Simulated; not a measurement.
**CH4F2InN: a short trajectory**

Aim: follow CH4F2InN for 20 steps at constant energy (500 K) and see how far bonds stretch and how energy moves between motion and potential.

The runs use an electronic-structure code, Gaussian basis; PBE/def2-SVP.

### 1 The relaxed structure

An earlier PBE0-D4/def2-TZVP relaxation fixed the geometry. In takes the def2 core potential; no spin-orbit term is included.

SMILES `C[NH][In]([F])[F]`, 9 atoms, charge 0, spin multiplicity 1.

Atoms are counted from 1 here; the program's logs count them from 0.

Bond lengths: C1–N2 1.453 Å, C1–H6 1.091 Å, C1–H7 1.096 Å, C1–H8 1.095 Å, N2–In3 1.990 Å, N2–H9 1.009 Å, In3–F4 1.938 Å, In3–F5 1.936 Å. Angles: N2–C1–H6 110.1°, N2–C1–H7 114.1°, N2–C1–H8 109.8°, H6–C1–H7 107.6°, H6–C1–H8 107.0°, H7–C1–H8 107.9°, C1–N2–In3 123.3°, C1–N2–H9 112.9°, In3–N2–H9 114.7°, N2–In3–F4 122.3°, N2–In3–F5 125.2°, F4–In3–F5 111.9°.

### 2 The run

File in.yaml:

```yaml
crystal:
  periodic: [false, false, false]
  atoms:
    - {symbol: C, position_ang: [-0.418439, -1.204910, 0.544512]}
    - {symbol: N, position_ang: [0.051359, 0.162590, 0.688004]}
    - {symbol: In, position_ang: [0.408696, 1.362733, -0.858069]}
    - {symbol: F, position_ang: [-0.400686, 1.082715, -2.596671]}
    - {symbol: F, position_ang: [1.380130, 3.034681, -0.773109]}
    - {symbol: H, position_ang: [-1.109073, -1.278719, -0.297447]}
    - {symbol: H, position_ang: [0.380834, -1.937933, 0.382855]}
    - {symbol: H, position_ang: [-0.972381, -1.502644, 1.441002]}
    - {symbol: H, position_ang: [0.679561, 0.281487, 1.468923]}
basis:
  gaussian: {orbitals: def2-SVP}
hamiltonian: {xc: {name: PBE}}
md: {timestep: 0.5 fs, n_steps: 20, ensemble: nve, temperature: 500, initial_velocities: maxwell_boltzmann, seed: 104}
```

Started as:

```console
$ dft run in.yaml --threads 4 --pin off --events-out ev --progress --plain --max-ram 10444MiB
```

Output:

```text
Functional definition: PBE
  name "PBE"
  cite "Perdew, Burke & Ernzerhof, Phys. Rev. Lett. 77, 3865 (1996) doi:10.1103/PhysRevLett.77.3865"
  parent pbe
  parameter kappa = 0.804
  parameter beta = 0.06672455060314922
  exchange = pbe_x(kappa = kappa, mu = beta*pi^2/3)
  correlation = pbe_c(beta = beta)
1174 factors; their error is unknown
mean field evaluation 1: about -13171.2207 eV, gradient 8.4e1 eV
mean field evaluation 2: about -13095.8032 eV, gradient 1.8e2 eV
mean field evaluation 4: about -13184.7613 eV, gradient 2.7e1 eV
mean field evaluation 8: about -13186.1347 eV, gradient 3.8e-1 eV
mean field evaluation 16: about -13186.0840 eV, gradient 2.2e-4 eV
mean field -13186.08398319 eV, -484.5796485336 hartree, gradient 7.9e-6 eV, S^2 0.000000; 0 other end points of the search recorded, 0 dependent functions left out
the calculation of the forces begins
reference -13186.08403543 eV, -484.5796504534 hartree; 28, 28 occupied and 74, 74 virtual orbitals, 1174 factors
md step     0: t =     0.00 fs  T =   500.0 K  F+E_penalty+E_count = -13186.08398319 eV  E_kin = 0.452410 eV  conserved = -13185.63157320 eV  (29 SCF iters)
these checks for a lower state are left out or cut short: starts, cluster_reference, orbital_swaps, neighbouring_geometries, increment
1174 factors; their error is unknown
mean field -13186.06507130 eV, -484.5789535343 hartree, gradient 2.7e-5 eV, S^2 0.000000; 0 other end points of the search recorded, 0 dependent functions left out
the calculation of the forces begins
reference -13186.06512353 eV, -484.5789554536 hartree; 28, 28 occupied and 74, 74 virtual orbitals, 1174 factors
md step     1: t =     0.50 fs  T =   479.8 K  F+E_penalty+E_count = -13186.06507130 eV  E_kin = 0.434130 eV  conserved = -13185.63094117 eV  (31 SCF iters)
these checks for a lower state are left out or cut short: starts, cluster_reference, orbital_swaps, neighbouring_geometries, increment
1174 factors; their error is unknown
mean field evaluation 32: about -13186.0300 eV, gradient 2.6e-5 eV
mean field -13186.03000223 eV, -484.5776647698 hartree, gradient 2.6e-5 eV, S^2 0.000000; 0 other end points of the search recorded, 0 dependent functions left out
the calculation of the forces begins
reference -13186.03005443 eV, -484.5776666881 hartree; 28, 28 occupied and 74, 74 virtual orbitals, 1174 factors
md step     2: t =     1.00 fs  T =   442.1 K  F+E_penalty+E_count = -13186.03000223 eV  E_kin = 0.400020 eV  conserved = -13185.62998221 eV  (31 SCF iters)
these checks for a lower state are left out or cut short: starts, cluster_reference, orbital_swaps, neighbouring_geometries, increment
1174 factors; their error is unknown
mean field -13185.99317685 eV, -484.5763114622 hartree, gradient 2.6e-5 eV, S^2 0.000000; 0 other end points of the search recorded, 0 dependent functions left out
the calculation of the forces begins
reference -13185.99322900 eV, -484.5763133787 hartree; 28, 28 occupied and 74, 74 virtual orbitals, 1174 factors
md step     3: t =     1.50 fs  T =   402.3 K  F+E_penalty+E_count = -13185.99317685 eV  E_kin = 0.363999 eV  conserved = -13185.62917805 eV  (31 SCF iters)
these checks for a lower state are left out or cut short: starts, cluster_reference, orbital_swaps, neighbouring_geometries, increment
1174 factors; their error is unknown
mean field -13185.96676558 eV, -484.5753408657 hartree, gradient 2.6e-5 eV, S^2 0.000000; 0 other end points of the search recorded, 0 dependent functions left out
the calculation of the forces begins
reference -13185.96681766 eV, -484.5753427798 hartree; 28, 28 occupied and 74, 74 virtual orbitals, 1174 factors
md step     4: t =     2.00 fs  T =   373.4 K  F+E_penalty+E_count = -13185.96676558 eV  E_kin = 0.337885 eV  conserved = -13185.62888030 eV  (32 SCF iters)
these checks for a lower state are left out or cut short: starts, cluster_reference, orbital_swaps, neighbouring_geometries, increment
1174 factors; their error is unknown
mean field -13185.95539102 eV, -484.5749228584 hartree, gradient 2.6e-5 eV, S^2 0.000000; 0 other end points of the search recorded, 0 dependent functions left out
the calculation of the forces begins
reference -13185.95544303 eV, -484.5749247698 hartree; 28, 28 occupied and 74, 74 virtual orbitals, 1174 factors
md step     5: t =     2.50 fs  T =   360.6 K  F+E_penalty+E_count = -13185.95539102 eV  E_kin = 0.326279 eV  conserved = -13185.62911224 eV  (32 SCF iters)
these checks for a lower state are left out or cut short: starts, cluster_reference, orbital_swaps, neighbouring_geometries, increment
1174 factors; their error is unknown
mean field -13185.95564089 eV, -484.5749320409 hartree, gradient 2.6e-5 eV, S^2 0.000000; 0 other end points of the search recorded, 0 dependent functions left out
the calculation of the forces begins
reference -13185.95569281 eV, -484.5749339492 hartree; 28, 28 occupied and 74, 74 virtual orbitals, 1174 factors
md step     6: t =     3.00 fs  T =   360.3 K  F+E_penalty+E_count = -13185.95564089 eV  E_kin = 0.326030 eV  conserved = -13185.62961138 eV  (31 SCF iters)
these checks for a lower state are left out or cut short: starts, cluster_reference, orbital_swaps, neighbouring_geometries, increment
1174 factors; their error is unknown
mean field evaluation 64: about -13185.9598 eV, gradient 2.3e-1 eV
mean field -13185.95986080 eV, -484.5750871198 hartree, gradient 2.6e-5 eV, S^2 0.000000; 0 other end points of the search recorded, 0 dependent functions left out
the calculation of the forces begins
reference -13185.95991264 eV, -484.5750890248 hartree; 28, 28 occupied and 74, 74 virtual orbitals, 1174 factors
md step     7: t =     3.50 fs  T =   364.5 K  F+E_penalty+E_count = -13185.95986080 eV  E_kin = 0.329808 eV  conserved = -13185.63005262 eV  (31 SCF iters)
these checks for a lower state are left out or cut short: starts, cluster_reference, orbital_swaps, neighbouring_geometries, increment
1174 factors; their error is unknown
mean field -13185.96102923 eV, -484.5751300587 hartree, gradient 2.6e-5 eV, S^2 0.000000; 0 other end points of the search recorded, 0 dependent functions left out
the calculation of the forces begins
reference -13185.96108097 eV, -484.5751319604 hartree; 28, 28 occupied and 74, 74 virtual orbitals, 1174 factors
md step     8: t =     4.00 fs  T =   365.6 K  F+E_penalty+E_count = -13185.96102923 eV  E_kin = 0.330782 eV  conserved = -13185.63024700 eV  (31 SCF iters)
these checks for a lower state are left out or cut short: starts, cluster_reference, orbital_swaps, neighbouring_geometries, increment
1174 factors; their error is unknown
mean field -13185.95575039 eV, -484.5749360652 hartree, gradient 2.6e-5 eV, S^2 0.000000; 0 other end points of the search recorded, 0 dependent functions left out
the calculation of the forces begins
reference -13185.95580206 eV, -484.5749379637 hartree; 28, 28 occupied and 74, 74 virtual orbitals, 1174 factors
md step     9: t =     4.50 fs  T =   359.8 K  F+E_penalty+E_count = -13185.95575039 eV  E_kin = 0.325560 eV  conserved = -13185.63019052 eV  (31 SCF iters)
these checks for a lower state are left out or cut short: starts, cluster_reference, orbital_swaps, neighbouring_geometries, increment
1174 factors; their error is unknown
mean field -13185.94451103 eV, -484.5745230260 hartree, gradient 2.6e-5 eV, S^2 0.000000; 0 other end points of the search recorded, 0 dependent functions left out
the calculation of the forces begins
reference -13185.94456262 eV, -484.5745249219 hartree; 28, 28 occupied and 74, 74 virtual orbitals, 1174 factors
md step    10: t =     5.00 fs  T =   347.6 K  F+E_penalty+E_count = -13185.94451103 eV  E_kin = 0.314517 eV  conserved = -13185.62999367 eV  (31 SCF iters)
these checks for a lower state are left out or cut short: starts, cluster_reference, orbital_swaps, neighbouring_geometries, increment
1174 factors; their error is unknown
mean field evaluation 96: about -13185.9301 eV, gradient 2.6e-5 eV
mean field -13185.93013701 eV, -484.5739947905 hartree, gradient 2.6e-5 eV, S^2 0.000000; 0 other end points of the search recorded, 0 dependent functions left out
the calculation of the forces begins
reference -13185.93018854 eV, -484.5739966845 hartree; 28, 28 occupied and 74, 74 virtual orbitals, 1174 factors
md step    11: t =     5.50 fs  T =   331.9 K  F+E_penalty+E_count = -13185.93013701 eV  E_kin = 0.300352 eV  conserved = -13185.62978460 eV  (32 SCF iters)
these checks for a lower state are left out or cut short: starts, cluster_reference, orbital_swaps, neighbouring_geometries, increment
1174 factors; their error is unknown
mean field -13185.91589152 eV, -484.5734712786 hartree, gradient 2.6e-5 eV, S^2 0.000000; 0 other end points of the search recorded, 0 dependent functions left out
the calculation of the forces begins
reference -13185.91594303 eV, -484.5734731716 hartree; 28, 28 occupied and 74, 74 virtual orbitals, 1174 factors
md step    12: t =     6.00 fs  T =   316.4 K  F+E_penalty+E_count = -13185.91589152 eV  E_kin = 0.286252 eV  conserved = -13185.62963975 eV  (32 SCF iters)
these checks for a lower state are left out or cut short: starts, cluster_reference, orbital_swaps, neighbouring_geometries, increment
1174 factors; their error is unknown
mean field -13185.90427658 eV, -484.5730444374 hartree, gradient 2.5e-5 eV, S^2 0.000000; 0 other end points of the search recorded, 0 dependent functions left out
the calculation of the forces begins
reference -13185.90432809 eV, -484.5730463302 hartree; 28, 28 occupied and 74, 74 virtual orbitals, 1174 factors
md step    13: t =     6.50 fs  T =   303.6 K  F+E_penalty+E_count = -13185.90427658 eV  E_kin = 0.274714 eV  conserved = -13185.62956233 eV  (31 SCF iters)
these checks for a lower state are left out or cut short: starts, cluster_reference, orbital_swaps, neighbouring_geometries, increment
1174 factors; their error is unknown
mean field -13185.89690755 eV, -484.5727736305 hartree, gradient 2.5e-5 eV, S^2 0.000000; 0 other end points of the search recorded, 0 dependent functions left out
the calculation of the forces begins
reference -13185.89695907 eV, -484.5727755240 hartree; 28, 28 occupied and 74, 74 virtual orbitals, 1174 factors
md step    14: t =     7.00 fs  T =   295.5 K  F+E_penalty+E_count = -13185.89690755 eV  E_kin = 0.267406 eV  conserved = -13185.62950160 eV  (32 SCF iters)
these checks for a lower state are left out or cut short: starts, cluster_reference, orbital_swaps, neighbouring_geometries, increment
1174 factors; their error is unknown
mean field -13185.89515639 eV, -484.5727092765 hartree, gradient 2.5e-5 eV, S^2 0.000000; 0 other end points of the search recorded, 0 dependent functions left out
the calculation of the forces begins
reference -13185.89520795 eV, -484.5727111713 hartree; 28, 28 occupied and 74, 74 virtual orbitals, 1174 factors
md step    15: t =     7.50 fs  T =   293.7 K  F+E_penalty+E_count = -13185.89515639 eV  E_kin = 0.265744 eV  conserved = -13185.62941267 eV  (32 SCF iters)
these checks for a lower state are left out or cut short: starts, cluster_reference, orbital_swaps, neighbouring_geometries, increment
1174 factors; their error is unknown
mean field evaluation 128: about -13185.9007 eV, gradient 8.1e-5 eV
mean field -13185.90070216 eV, -484.5729130799 hartree, gradient 2.5e-5 eV, S^2 0.000000; 0 other end points of the search recorded, 0 dependent functions left out
the calculation of the forces begins
reference -13185.90075377 eV, -484.5729149765 hartree; 28, 28 occupied and 74, 74 virtual orbitals, 1174 factors
md step    16: t =     8.00 fs  T =   299.9 K  F+E_penalty+E_count = -13185.90070216 eV  E_kin = 0.271381 eV  conserved = -13185.62932109 eV  (31 SCF iters)
these checks for a lower state are left out or cut short: starts, cluster_reference, orbital_swaps, neighbouring_geometries, increment
1174 factors; their error is unknown
mean field -13185.91507665 eV, -484.5734413325 hartree, gradient 2.5e-5 eV, S^2 0.000000; 0 other end points of the search recorded, 0 dependent functions left out
the calculation of the forces begins
reference -13185.91512832 eV, -484.5734432314 hartree; 28, 28 occupied and 74, 74 virtual orbitals, 1174 factors
md step    17: t =     8.50 fs  T =   315.8 K  F+E_penalty+E_count = -13185.91507665 eV  E_kin = 0.285743 eV  conserved = -13185.62933361 eV  (31 SCF iters)
these checks for a lower state are left out or cut short: starts, cluster_reference, orbital_swaps, neighbouring_geometries, increment
1174 factors; their error is unknown
mean field -13185.93811551 eV, -484.5742879952 hartree, gradient 2.5e-5 eV, S^2 0.000000; 0 other end points of the search recorded, 0 dependent functions left out
the calculation of the forces begins
reference -13185.93816725 eV, -484.5742898966 hartree; 28, 28 occupied and 74, 74 virtual orbitals, 1174 factors
1174 factors; their error is unknown
mean field evaluation 160: about -13185.9381 eV, gradient 3.4e-3 eV
mean field -13185.93811551 eV, -484.5742879952 hartree, gradient 2.7e-5 eV, S^2 0.000000; 1 other end points of the search recorded, 0 dependent functions left out
the calculation of the forces begins
reference -13185.93816725 eV, -484.5742898966 hartree; 28, 28 occupied and 74, 74 virtual orbitals, 1174 factors
md step    18: t =     9.00 fs  T =   341.0 K  F+E_penalty+E_count = -13185.93811551 eV  E_kin = 0.308564 eV  conserved = -13185.62955146 eV  (30 SCF iters)
these checks for a lower state are left out or cut short: starts, cluster_reference, orbital_swaps, neighbouring_geometries, increment
1174 factors; their error is unknown
mean field -13185.96658558 eV, -484.5753342509 hartree, gradient 2.5e-5 eV, S^2 0.000000; 0 other end points of the search recorded, 0 dependent functions left out
the calculation of the forces begins
reference -13185.96663740 eV, -484.5753361552 hartree; 28, 28 occupied and 74, 74 virtual orbitals, 1174 factors
md step    19: t =     9.50 fs  T =   372.1 K  F+E_penalty+E_count = -13185.96658558 eV  E_kin = 0.336639 eV  conserved = -13185.62994692 eV  (31 SCF iters)
these checks for a lower state are left out or cut short: starts, cluster_reference, orbital_swaps, neighbouring_geometries, increment
1174 factors; their error is unknown
mean field -13185.99466665 eV, -484.5763662111 hartree, gradient 2.5e-5 eV, S^2 0.000000; 0 other end points of the search recorded, 0 dependent functions left out
the calculation of the forces begins
reference -13185.99471855 eV, -484.5763681183 hartree; 28, 28 occupied and 74, 74 virtual orbitals, 1174 factors
1174 factors; their error is unknown
mean field evaluation 192: about -13185.9946 eV, gradient 2.3e-1 eV
mean field -13185.99466665 eV, -484.5763662111 hartree, gradient 2.7e-5 eV, S^2 0.000000; 1 other end points of the search recorded, 0 dependent functions left out
the calculation of the forces begins
reference -13185.99471855 eV, -484.5763681183 hartree; 28, 28 occupied and 74, 74 virtual orbitals, 1174 factors
md step    20: t =    10.00 fs  T =   402.6 K  F+E_penalty+E_count = -13185.99466665 eV  E_kin = 0.364315 eV  conserved = -13185.63035194 eV  (30 SCF iters)
Total energy: -13185.99471855 eV, -484.5763681183 hartree
Atom 0 at    -0.412916    -1.182728     0.565589 Å, force     0.679417    -1.744543     0.772536 eV/Å
Atom 1 at     0.030419     0.148618     0.658405 Å, force    -0.283833     0.870255    -0.207203 eV/Å
Atom 2 at     0.414026     1.364358    -0.867139 Å, force     0.218476     0.730079    -0.684972 eV/Å
Atom 3 at    -0.450479     1.024503    -2.610892 Å, force     0.053692     0.060034    -0.000292 eV/Å
Atom 4 at     1.414394     3.076898    -0.698648 Å, force    -0.208036    -0.330598    -0.050555 eV/Å
Atom 5 at    -1.160447    -1.268436    -0.184540 Å, force    -1.374447    -0.125791    -1.127137 eV/Å
Atom 6 at     0.347680    -1.960475     0.258716 Å, force     0.012748     0.253156     0.313156 eV/Å
Atom 7 at    -0.871898    -1.547389     1.522930 Å, force     0.120615     0.175543    -0.200150 eV/Å
Atom 8 at     0.574372     0.384760     1.456150 Å, force     0.781367     0.111865     1.184618 eV/Å
Dipole moment:     0.032866    -0.512034     0.572187 e Å
```

Run time: 22 s. Hardware: 4 threads of Arm Neoverse V2, shared host.

### 3 The trajectory

Every 1 steps, with energies from the start:

| time (fs) | T (K) | potential (meV) | conserved (meV) | C1–H6 (Å) |
| --- | --- | --- | --- | --- |
| 0.0 | 500 | 0.0 | 0.00 | 1.091 |
| 0.5 | 480 | 18.9 | 0.63 | 1.111 |
| 1.0 | 442 | 54.0 | 1.59 | 1.130 |
| 1.5 | 402 | 90.8 | 2.40 | 1.148 |
| 2.0 | 373 | 117.2 | 2.69 | 1.162 |
| 2.5 | 361 | 128.6 | 2.46 | 1.173 |
| 3.0 | 360 | 128.3 | 1.96 | 1.180 |
| 3.5 | 365 | 124.1 | 1.52 | 1.182 |
| 4.0 | 366 | 123.0 | 1.33 | 1.179 |
| 4.5 | 360 | 128.2 | 1.38 | 1.172 |
| 5.0 | 348 | 139.5 | 1.58 | 1.161 |
| 5.5 | 332 | 153.8 | 1.79 | 1.146 |
| 6.0 | 316 | 168.1 | 1.93 | 1.129 |
| 6.5 | 304 | 179.7 | 2.01 | 1.110 |
| 7.0 | 296 | 187.1 | 2.07 | 1.092 |
| 7.5 | 294 | 188.8 | 2.16 | 1.075 |
| 8.0 | 300 | 183.3 | 2.25 | 1.062 |
| 8.5 | 316 | 168.9 | 2.24 | 1.054 |
| 9.0 | 341 | 145.9 | 2.02 | 1.051 |
| 9.5 | 372 | 117.4 | 1.63 | 1.054 |
| 10.0 | 403 | 89.3 | 1.22 | 1.062 |

Positions (Å) and forces (eV/Å) at 10.0 fs:

```xyz
9

C    -0.413   -1.183    0.566    0.679   -1.745    0.773
N     0.030    0.149    0.658   -0.284    0.870   -0.207
In    0.414    1.364   -0.867    0.218    0.730   -0.685
F    -0.450    1.025   -2.611    0.054    0.060    0.000
F     1.414    3.077   -0.699   -0.208   -0.331   -0.051
H    -1.160   -1.268   -0.185   -1.374   -0.126   -1.127
H     0.348   -1.960    0.259    0.013    0.253    0.313
H    -0.872   -1.547    1.523    0.121    0.176   -0.200
H     0.574    0.385    1.456    0.781    0.112    1.185
```

### 4 Outcome

| quantity | value |
| --- | --- |
| length | 20 steps of 0.5 fs |
| temperature, first and last frame | 500, 403 K |
| temperature, second half | mean 329 K, from 294 to 403 K |
| swing of the potential | 189 meV |
| largest change of the conserved energy | 2.69 meV |
| range of C1–H6 | 1.051 to 1.182 Å |

In words: From 500 K at the start the temperature swings between 294 and 500 K: with 9 atoms there is no steady value. The conserved energy moves by 2.69 meV, 1.4 % of the potential's swing, so the step is short enough for this stretch. C1–H6 swings most, by 0.13 Å; no bond breaks. A run of 10 fs gives no averages.
